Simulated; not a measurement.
# Mo2N: properties of a relaxed candidate, part 3 of 3

This session takes a relaxed cell of Mo2N and sets out to see whether it has a gap, which orbitals make up the states near it and how charge is shared, tighten the relaxation and test it by its phonons.

DFT PBE, scalar-relativistic, plane waves, PAW.

## Step 5: Phonons at the zone centre

input.yaml

```yaml
crystal:
  lattice:
    - [-2.1272580166, 2.1272580166, 4.0175492283]
    - [2.1272580166, -2.1272580166, 4.0175492283]
    - [2.1272580166, 2.1272580166, -4.0175492283]
  atoms:
    - { symbol: Mo, position: [0.2608616654, 0.2608616654, 0.0] }
    - { symbol: Mo, position: [0.0108616654, 0.5108616654, 0.5] }
    - { symbol: Mo, position: [0.4891383346, 0.9891383346, 0.5] }
    - { symbol: Mo, position: [0.7391383346, 0.7391383346, 0.0] }
    - { symbol: "N", position: [0.0, 0.0, 0.0] }
    - { symbol: "N", position: [0.75, 0.25, 0.5] }
basis:
  ecutwfc: 420
kpoints:
  mp_grid: { grid: [12, 12, 12] }
hamiltonian:
  xc: pbe
scf:
  occupations: { method: fermi_dirac, width: 0.15 }
output:
  eigenvalues: true
phonons:
  method: dfpt
  eigenvectors: true
```

Launch:

```bash
$ dft run input.yaml --threads 1 --pin off --max-ram 2560MiB --backend cpu --events-out ev --progress --plain --runs-dir out
```

Output:

```text
Warning: RAYON_NUM_THREADS=1 ignored (pool sized by the plan → 1); use --threads N
band count auto-derived: 41 (N_el = 66.0; filled up to band 33; 40 by the electrons, moments and atoms)
zone centre: on kpoints.mp_grid the ground state, and the responses unless they are solved on pairs of k-points, stand on 280 of the mesh's 1728 k-points, reduced under 4 symmetry operations, with k and −k counted as one. Each operation leaves every solved displacement unchanged or reverses it
Engine: dft, x86_64-unknown-linux-gnu
Pseudopotentials: kind: paw
Pseudopotential: Mo, paw, valence charge 14, recommended cutoff 420 eV (normal), Mo.paw
Pseudopotential: N, paw, valence charge 5, recommended cutoff 420 eV (normal), N.paw
Functional definition: PBE
  parameter kappa = 0.804
  parameter beta = 0.06672455060314922
  exchange = pbe_x(kappa = kappa, mu = beta*pi^2/3)
  correlation = pbe_c(beta = beta)
Crystal: 6 atoms, lattice volume = 72.721 Å³
Basis set: ecut = 420 eV, 1405 PW (Γ), exchange–correlation on 72×72×72 points (8 copies of the dense FFT grid, shifted against one another)
Bands: 41, of which v1, the nominal top of the filled ones, is band 33 counted from 1 (32 counted from 0)
Symmetry: 16 space group operations
k-points: 280 of 1728 (irreducible under 4 space group operations, time reversal used)
Non-local potential: Mo, projectors of the file, l = 0: 3, l = 1: 2, l = 2: 2, l = 3: 1
Non-local potential: N, projectors of the file, l = 0: 2, l = 1: 2, l = 2: 1
PAW form: soft (Blöchl's): semilocal exchange-correlation on the pseudo side does not see the compensation charge
PAW one-centre angular grid: Mo, 590 points (default); XC on 64 Gauss nodes
PAW one-centre angular grid: N, 110 points (default); XC on 64 Gauss nodes
Initial density: superposition of atomic densities (neutral atoms: chi_scale 0, normalization atom), corrected by the library's trained network
Initial wavefunctions: pseudopotential atomic-orbital guess
Functional: x = pbe(κ = 0.804, μ = 0.2195149727645171), c = pbe(β = 0.06672455060314922)
SCF iter   1: F=—  HF=-20593.860876 eV  |F-HF|=—  |Δ(HF+E_count)|=         —  Δρ=4.60e-3  dr2=6.25e-3  ethr=1.77e-3  ⟨swp⟩=5.0  Hψ=41753  notcnv=0
preconditioner: auto → Kerker (q_TF=auto, 2.685 Å⁻¹)  [metal: Δε(μ)=0.004 eV  Ē_g=7.148 eV  σ=0.150 eV  W_gap=0.01  n_scr=22 (ndim 8)  ℏωp=25.4 eV  f_vac=0.000  D(μ)=4.03/eV (n_scr^D=36)]
SCF iter   2: F=—  HF=-20593.863185 eV  |F-HF|=—  |Δ(HF+E_count)|=   2.31e-3  Δρ=2.57e-3  dr2=1.72e-3  ethr=9.47e-6  ⟨swp⟩=2.2  Hψ=19188  notcnv=0
SCF iter   3: F=—  HF=-20593.864264 eV  |F-HF|=—  |Δ(HF+E_count)|=   1.08e-3  Δρ=3.81e-4  dr2=7.27e-5  ethr=2.60e-6  ⟨swp⟩=2.9  Hψ=18293  notcnv=0
SCF iter   4: F=—  HF=-20593.864271 eV  |F-HF|=—  |Δ(HF+E_count)|=   6.17e-6  Δρ=8.21e-5  dr2=3.25e-6  ethr=1.10e-7  ⟨swp⟩=2.2  Hψ=18679  notcnv=0
SCF iter   5: F=—  HF=-20593.864272 eV  |F-HF|=—  |Δ(HF+E_count)|=   9.22e-7  Δρ=1.18e-5  dr2=6.06e-8  ethr=4.93e-9  ⟨swp⟩=2.5  Hψ=16854  notcnv=0
SCF iter   6: F=—  HF=-20593.864272 eV  |F-HF|=—  |Δ(HF+E_count)|=   2.21e-8  Δρ=1.89e-6  dr2=1.56e-9  ethr=9.18e-11  ⟨swp⟩=2.5  Hψ=19613  notcnv=0
SCF iter   7: F=—  HF=-20593.864272 eV  |F-HF|=—  |Δ(HF+E_count)|=  5.46e-10  Δρ=3.66e-7  dr2=8.69e-11  ethr=2.37e-12  ⟨swp⟩=2.3  Hψ=18139  notcnv=0
SCF iter   8: F=-20593.864272 eV  HF=-20593.864272 eV  |F-HF|=3.64e-12  |Δ(HF+E_count)|=  1.09e-11  Δρ=6.84e-8  dr2=5.41e-12  ethr=1.00e-12  ⟨swp⟩=5.1  Hψ=46371  notcnv=0
SCF 1 converged in 8 iterations: F = -20593.864272 eV  dr2 = 5.41e-12
DFPT response loops at Γ: preconditioner auto → Kerker (q_TF=auto, 2.685 Å⁻¹) (partly filled bands, converged f_vac=0.000); β = 1.00, the filter's whole step (`scf.mixing.beta` (0.50) is not read by the response loops under this deck's `scf.mixing.preconditioner`; to damp them name `kerker` or `kerker_dos`, under which they read `scf.mixing.beta`, and type it under 1.00, their step now; both keys bind the ground state too); Broyden in place of MSR1
the response loops of the zone centre start from zero, take more passes and end by a threshold: the memory limit or budget leaves too little room for the subspace of the ground state's own states beside the solves, or none could be made (phonons.method)
SCF converged after 8 iterations
Free energy (F): -20593.864272 eV
Harris-Foulkes:  -20593.864272 eV  (|F-HF|=3.64e-12)
Internal energy: -20593.567954 eV  (E = F + TS)
E sigma→0 (E₀):  -20593.716113 eV
Entropy (-TS):   -0.296318 eV (-49.386 meV/atom)
Fermi energy:    20.731376 eV
--- Per-component energies (eV) ---
  E_band       = -172.260332
  E_kinetic    = 2030.017264
  E_local      = -3433.710713  (includes V_loc(G=0)·N_el)
  E_nonlocal   = 660.939755
  E_hartree    = 1126.986240
  E_xc         = -855.305775
  E_vxc        = -1070.689543  (∫ρ·V_xc dr)
  E_paw        = -13058.948286  (= ΣΔE_a)
  E_vpaw       = -612.790010  (= ΣTr[D̂ρ^β])
  E_aug_tail   = 0.000418  (compensation charges beyond the density's cutoff)
  E_ewald      = -7063.546857
  E_smearing   = -0.296318  (= −TS)
  E_closure    = -0.000000  (closes the sum)
  Σ components = -20593.864272   (vs F -20593.864272, Δ=0.00e0)
--- Band table (eV; the first three rows and the last of 280) ---
  k-point 0: bands = ["-41.0027", "-40.8223", "-40.8132", "-40.7828", "-15.5106", "-15.2794", "-15.2794", "-15.2759", "-15.2759", "-15.0367", "-15.0211", "-14.8769", "-14.8769", "-14.6308", "-14.4460", "-14.4460", "3.2826", "3.8504", "13.9160", "14.9001", "14.9001", "15.2018", "15.3436", "15.4689", "15.4689", "15.6533", "16.2980", "18.6416", "18.6416", "19.3157", "19.8516", "19.8516", "20.1677", "20.1677", "20.4166", "21.0605", "22.4477", "23.0950", "23.1522", "23.2509", "23.5293"]
  k-point 1: bands = ["-40.9965", "-40.8246", "-40.8159", "-40.7840", "-15.4957", "-15.3289", "-15.3236", "-15.2575", "-15.2493", "-15.0298", "-14.9997", "-14.8615", "-14.8534", "-14.6431", "-14.4748", "-14.4473", "3.3748", "3.9253", "13.8400", "14.4803", "14.6590", "15.2251", "15.2981", "15.3367", "15.5039", "15.9367", "16.4198", "18.5703", "18.7126", "19.1116", "19.4276", "19.9568", "20.0356", "20.1716", "21.0318", "21.3114", "22.4263", "22.8130", "23.0200", "23.1086", "23.4365"]
  k-point 2: bands = ["-40.9789", "-40.8309", "-40.8231", "-40.7881", "-15.4511", "-15.4320", "-15.4192", "-15.1989", "-15.1785", "-15.0740", "-14.9504", "-14.8175", "-14.7922", "-14.6784", "-14.5436", "-14.4512", "3.6351", "4.1343", "13.6191", "13.8093", "14.2119", "14.6499", "14.8806", "15.2263", "15.8703", "16.3880", "16.8735", "18.3989", "18.8890", "18.9228", "18.9784", "19.6156", "20.2621", "20.5157", "21.5182", "21.7102", "21.7435", "22.4855", "22.9756", "23.1823", "23.6758"]
  k-point 279: bands = ["-40.8985", "-40.8985", "-40.8130", "-40.8130", "-15.5245", "-15.5245", "-15.1183", "-15.1183", "-15.0848", "-15.0848", "-14.9886", "-14.9886", "-14.7440", "-14.7440", "-14.5166", "-14.5166", "3.6202", "3.6202", "14.2491", "14.2491", "15.0711", "15.0711", "15.8373", "15.8373", "15.8587", "15.8587", "16.7390", "16.7390", "17.1466", "17.1466", "20.7216", "20.7216", "20.8760", "20.8760", "21.3357", "21.3357", "22.4651", "22.4651", "23.2020", "23.2020", "23.7920"]
--- Phonons (Γ-DFPT): 5 representative perturbations + reference, on 280 of 1728 k-points (Σ response iterations 40) ---
  k mesh reduced under 4 symmetry operations, with k and −k counted as one. Each operation leaves every solved displacement unchanged or reverses it
  ASR residual: 1.858e-3 → 0.000e0 eV/Å²; symmetrization residual: 1.710e-5 eV/Å²
  ASR residual per site (eV/Å²): 1.86e-3 1.86e-3 1.86e-3 1.86e-3 1.92e-4 1.92e-4
  Γ frequencies (cm⁻¹): -42.87 0.00 0.00 0.00 109.79 109.79 164.26 164.26 172.44 172.44 204.58 212.57 373.82 373.82 396.11 396.11 570.19 606.41
  non-analytic LO–TO correction: not included (Born effective charges unavailable; polar crystals: no LO–TO splitting at Γ)
```

Wall time 17 min (1 thread of Intel Xeon Platinum 8488C (Sapphire Rapids), shared host); peak memory 2.1 GiB.

Optical levels at the zone centre, without the three acoustic modes (i: imaginary):

| cm⁻¹ | meV | modes |
| --- | --- | --- |
| 43i | 5.3i | 1 |
| 110 | 13.6 | 2 |
| 164 | 20.4 | 2 |
| 172 | 21.4 | 2 |
| 205 | 25.4 | 1 |
| 213 | 26.4 | 1 |
| 374 | 46.3 | 2 |
| 396 | 49.1 | 2 |
| 570 | 70.7 | 1 |
| 606 | 75.2 | 1 |

Displacements in the most unstable mode (43i cm⁻¹), eigenvector over the root of the mass, scaled so that the longest move is 1.

| atom | x | y | z |
| --- | --- | --- | --- |
| Mo1 | 0.00 | 0.00 | 0.89 |
| Mo2 | 0.00 | 0.00 | -0.89 |
| Mo3 | 0.00 | 0.00 | -0.89 |
| Mo4 | 0.00 | 0.00 | 0.89 |
| N5 | 0.00 | 0.00 | 1.00 |
| N6 | 0.00 | 0.00 | -1.00 |

Displacements in the highest mode (606 cm⁻¹), eigenvector over the root of the mass, scaled so that the longest move is 1.

| atom | x | y | z |
| --- | --- | --- | --- |
| Mo1 | 0.00 | 0.00 | 0.07 |
| Mo2 | 0.00 | 0.00 | 0.07 |
| Mo3 | 0.00 | 0.00 | 0.07 |
| Mo4 | 0.00 | 0.00 | 0.07 |
| N5 | 0.00 | 0.00 | -1.00 |
| N6 | 0.00 | 0.00 | -1.00 |

## Step 6: What came out

What follows sums up all 3 parts.

| quantity | value |
| --- | --- |
| gap | none (metal) |
| states at the Fermi level | 5.10 per eV per cell |
| Bader charges | Mo +0.76, N -1.52 e |
| optical modes at Γ | 43i to 606 cm⁻¹ |

What this shows: There is no gap at this level. Of the projected weight within 0.25 eV of the Fermi level, the largest part is Mo 4d (91 %). Bader charges reach 1.5 e, so charge transfer in this metal is strong. 1 of the 15 optical modes at Γ is imaginary, down to 43i cm⁻¹: the structure is a saddle point and would distort without enlarging its cell. In a metal such response values depend on mesh and smearing, which were not converged here.
